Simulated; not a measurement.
**C2H7NOSi: trial inputs and their diagnosis**

Aim: try 3 inputs for C2H7NOSi as typed, read how each ends, and find what has to change.

Program: an electronic-structure code, Gaussian basis. Level of theory: the settings change from run to run. These are calculated values, not measurements.

### Step 1. The geometry

An earlier PBE0-D4 in a triple-zeta def2 set relaxation fixed the geometry.

SMILES `CNC(=O)[SiH3]`, 12 atoms, charge 0, spin multiplicity 1.

Atoms are counted from 1 here; the program's logs count them from 0.

Bond lengths: C1–N2 1.443 Å, C1–H6 1.093 Å, C1–H7 1.089 Å, C1–H8 1.093 Å, N2–C3 1.355 Å, N2–H9 1.005 Å, C3–O4 1.219 Å, C3–Si5 1.918 Å, Si5–H10 1.492 Å, Si5–H11 1.482 Å, Si5–H12 1.482 Å. Angles: N2–C1–H6 111.2°, N2–C1–H7 107.5°, N2–C1–H8 111.2°, H6–C1–H7 109.0°, H6–C1–H8 108.9°, H7–C1–H8 109.0°, C1–N2–C3 123.0°, C1–N2–H9 119.1°, C3–N2–H9 117.9°, N2–C3–O4 123.5°, N2–C3–Si5 118.1°, O4–C3–Si5 118.4°, C3–Si5–H10 111.4°, C3–Si5–H11 108.0°, C3–Si5–H12 108.0°, H10–Si5–H11 109.5°, H10–Si5–H12 109.5°, H11–Si5–H12 110.4°.

### Step 2. Input 1

File in.yaml:

```yaml
crystal:
  periodic: [false, false, false]
  atoms:
    - {symbol: C, position_ang: [-1.827812, 0.219144, 0.925156]}
    - {symbol: N, position_ang: [-0.546939, 0.436153, 0.297682]}
    - {symbol: C, position_ang: [0.240580, -0.575829, -0.138873]}
    - {symbol: O, position_ang: [-0.060952, -1.753240, -0.041116]}
    - {symbol: Si, position_ang: [1.918302, -0.128193, -0.953761]}
    - {symbol: H, position_ang: [-2.631781, 0.690233, 0.354219]}
    - {symbol: H, position_ang: [-1.998825, -0.855641, 0.957629]}
    - {symbol: H, position_ang: [-1.839806, 0.612019, 1.944887]}
    - {symbol: H, position_ang: [-0.215523, 1.377359, 0.175137]}
    - {symbol: H, position_ang: [2.128434, 1.348010, -0.994026]}
    - {symbol: H, position_ang: [1.914134, -0.665371, -2.334955]}
    - {symbol: H, position_ang: [2.997088, -0.759944, -0.157878]}
basis:
  gaussian: {orbitals: def2-mTZVP}
magnetization: {spin_polarized: true, initial_magnetization: 0}
hamiltonian: {xc: {name: HF}, dispersion: d4}
```

Started as:

```
$ dft run in.yaml --threads 4 --pin off --events-out ev --progress --plain --max-ram 10444MiB
```

The log of the run:

```text
Functional definition: HF
  name "HF"
  cite "Fock, Z. Phys. 61, 126 (1930) doi:10.1007/BF01340294"
  parent pbe
  exchange = exact_x
  correlation = 0
1446 factors; their error is unknown
mean field evaluation 1: about -13549.7144 eV, gradient 3.0e1 eV
mean field evaluation 2: about -13552.5863 eV, gradient 2.0e1 eV
mean field evaluation 4: about -13554.0084 eV, gradient 1.5e0 eV
mean field evaluation 8: about -13554.0227 eV, gradient 7.4e-2 eV
mean field -13554.36122504 eV, -498.1135875444 hartree, gradient 1.2e-5 eV, S^2 0.000000; 0 other end points of the search recorded, 0 dependent functions left out
reference -13554.36122504 eV, -498.1135875444 hartree; 24, 24 occupied and 100, 100 virtual orbitals, 1446 factors
Total energy: -13555.21655029 eV, -498.1450201673 hartree
```

Wall time 1.1 s (4 threads of Arm Neoverse V1, shared host).

The program accepted this input and the run converged.

### Step 3. Input 2

File in.yaml:

```yaml
crystal:
  periodic: [false, false, false]
  atoms:
    - {symbol: C, position_ang: [-1.827812, 0.219144, 0.925156]}
    - {symbol: N, position_ang: [-0.546939, 0.436153, 0.297682]}
    - {symbol: C, position_ang: [0.240580, -0.575829, -0.138873]}
    - {symbol: O, position_ang: [-0.060952, -1.753240, -0.041116]}
    - {symbol: Si, position_ang: [1.918302, -0.128193, -0.953761]}
    - {symbol: H, position_ang: [-2.631781, 0.690233, 0.354219]}
    - {symbol: H, position_ang: [-1.998825, -0.855641, 0.957629]}
    - {symbol: H, position_ang: [-1.839806, 0.612019, 1.944887]}
    - {symbol: H, position_ang: [-0.215523, 1.377359, 0.175137]}
    - {symbol: H, position_ang: [2.128434, 1.348010, -0.994026]}
    - {symbol: H, position_ang: [1.914134, -0.665371, -2.334955]}
    - {symbol: H, position_ang: [2.997088, -0.759944, -0.157878]}
basis:
  gaussian: {orbitals: cc-pVTZ-PP}
magnetization: {spin_polarized: true, initial_magnetization: 0}
hamiltonian: {xc: {name: HF}}
correlation: {method: rpa, electrons: all}
```

Same command.

The log of the run:

```text
Functional definition: HF
  name "HF"
  cite "Fock, Z. Phys. 61, 126 (1930) doi:10.1007/BF01340294"
  parent pbe
  exchange = exact_x
  correlation = 0
Error: <dir> the basis set cc-pVTZ-PP has no functions for C
```

It took 0.05 s on 4 threads of Arm Neoverse V1, shared host.

What is wrong: The program refused the input. The basis set is misnamed or doesn't suit the job. Cure: name an orbital basis set that the library holds for every element here.

### Step 4. Input 3

File in.yaml:

```yaml
crystal:
  periodic: [false, false, false]
  atoms:
    - {symbol: C, position_ang: [-1.827812, 0.219144, 0.925156]}
    - {symbol: N, position_ang: [-0.546939, 0.436153, 0.297682]}
    - {symbol: C, position_ang: [0.240580, -0.575829, -0.138873]}
    - {symbol: O, position_ang: [-0.060952, -1.753240, -0.041116]}
    - {symbol: Si, position_ang: [1.918302, -0.128193, -0.953761]}
    - {symbol: H, position_ang: [-2.631781, 0.690233, 0.354219]}
    - {symbol: H, position_ang: [-1.998825, -0.855641, 0.957629]}
    - {symbol: H, position_ang: [-1.839806, 0.612019, 1.944887]}
    - {symbol: H, position_ang: [-0.215523, 1.377359, 0.175137]}
    - {symbol: H, position_ang: [2.128434, 1.348010, -0.994026]}
    - {symbol: H, position_ang: [1.914134, -0.665371, -2.334955]}
    - {symbol: H, position_ang: [2.997088, -0.759944, -0.157878]}
basis:
  gaussian: {orbitals: aug-cc-pVTZ}
total_charge: 3
magnetization: {spin_polarized: true, initial_magnetization: 1}
hamiltonian: {xc: {name: revPBE0}}
output: {forces: true}
```

The command is unchanged.

The log of the run:

```text
Functional definition: revPBE0
  name "revPBE0"
  cite "Zhang & Yang, Phys. Rev. Lett. 80, 890 (1998) doi:10.1103/PhysRevLett.80.890"
  cite "Adamo & Barone, J. Chem. Phys. 110, 6158 (1999) doi:10.1063/1.478522"
  cite "Perdew, Burke & Ernzerhof, Phys. Rev. Lett. 77, 3865 (1996) doi:10.1103/PhysRevLett.77.3865"
  parameter a = 0.25
  parameter kappa = 1.245
  parameter beta = 0.06672455060314922
  exchange = (1 - a)*pbe_x(kappa = kappa, mu = beta*pi^2/3) + a*exact_x
  correlation = pbe_c(beta = beta)
1620 factors; their error is unknown
mean field evaluation 1: about -13459.9355 eV, gradient 1.2e2 eV
mean field evaluation 2: about -12045.6766 eV, gradient 3.7e2 eV
mean field evaluation 4: about -13499.7984 eV, gradient 8.4e1 eV
mean field evaluation 8: about -13552.2759 eV, gradient 9.7e0 eV
mean field evaluation 16: about -13553.5646 eV, gradient 1.9e-1 eV
mean field evaluation 32: about -13553.5905 eV, gradient 3.8e-3 eV
mean field evaluation 64: about -13553.7107 eV, gradient 5.2e-1 eV
Error: SIGTERM received: run cancelled behind 88 evaluations of the mean field
```

It took 91 s on 4 threads of Arm Neoverse V1, shared host.

What is wrong: Time ran out. The charge is far from anything that the molecule holds. The typed spin has to follow the charge. It asks for charge +3; the species has 0. Cure: type the charge that the molecule really has.

### Step 5. Summary

| input | level | ended | cause | time |
| --- | --- | --- | --- | --- |
| 1 | HF/def2-mTZVP | converged |  | 1.1 s |
| 2 | RPA/cc-pVTZ-PP | refused | the basis set is misnamed or doesn't suit the job | 0.05 s |
| 3 | revPBE0/aug-cc-pVTZ | timeout | the charge is far from anything that the molecule holds | 91 s |

**Reading.** 1 converged, 1 refused, 1 timeout. A refusal costs next to no computing time.
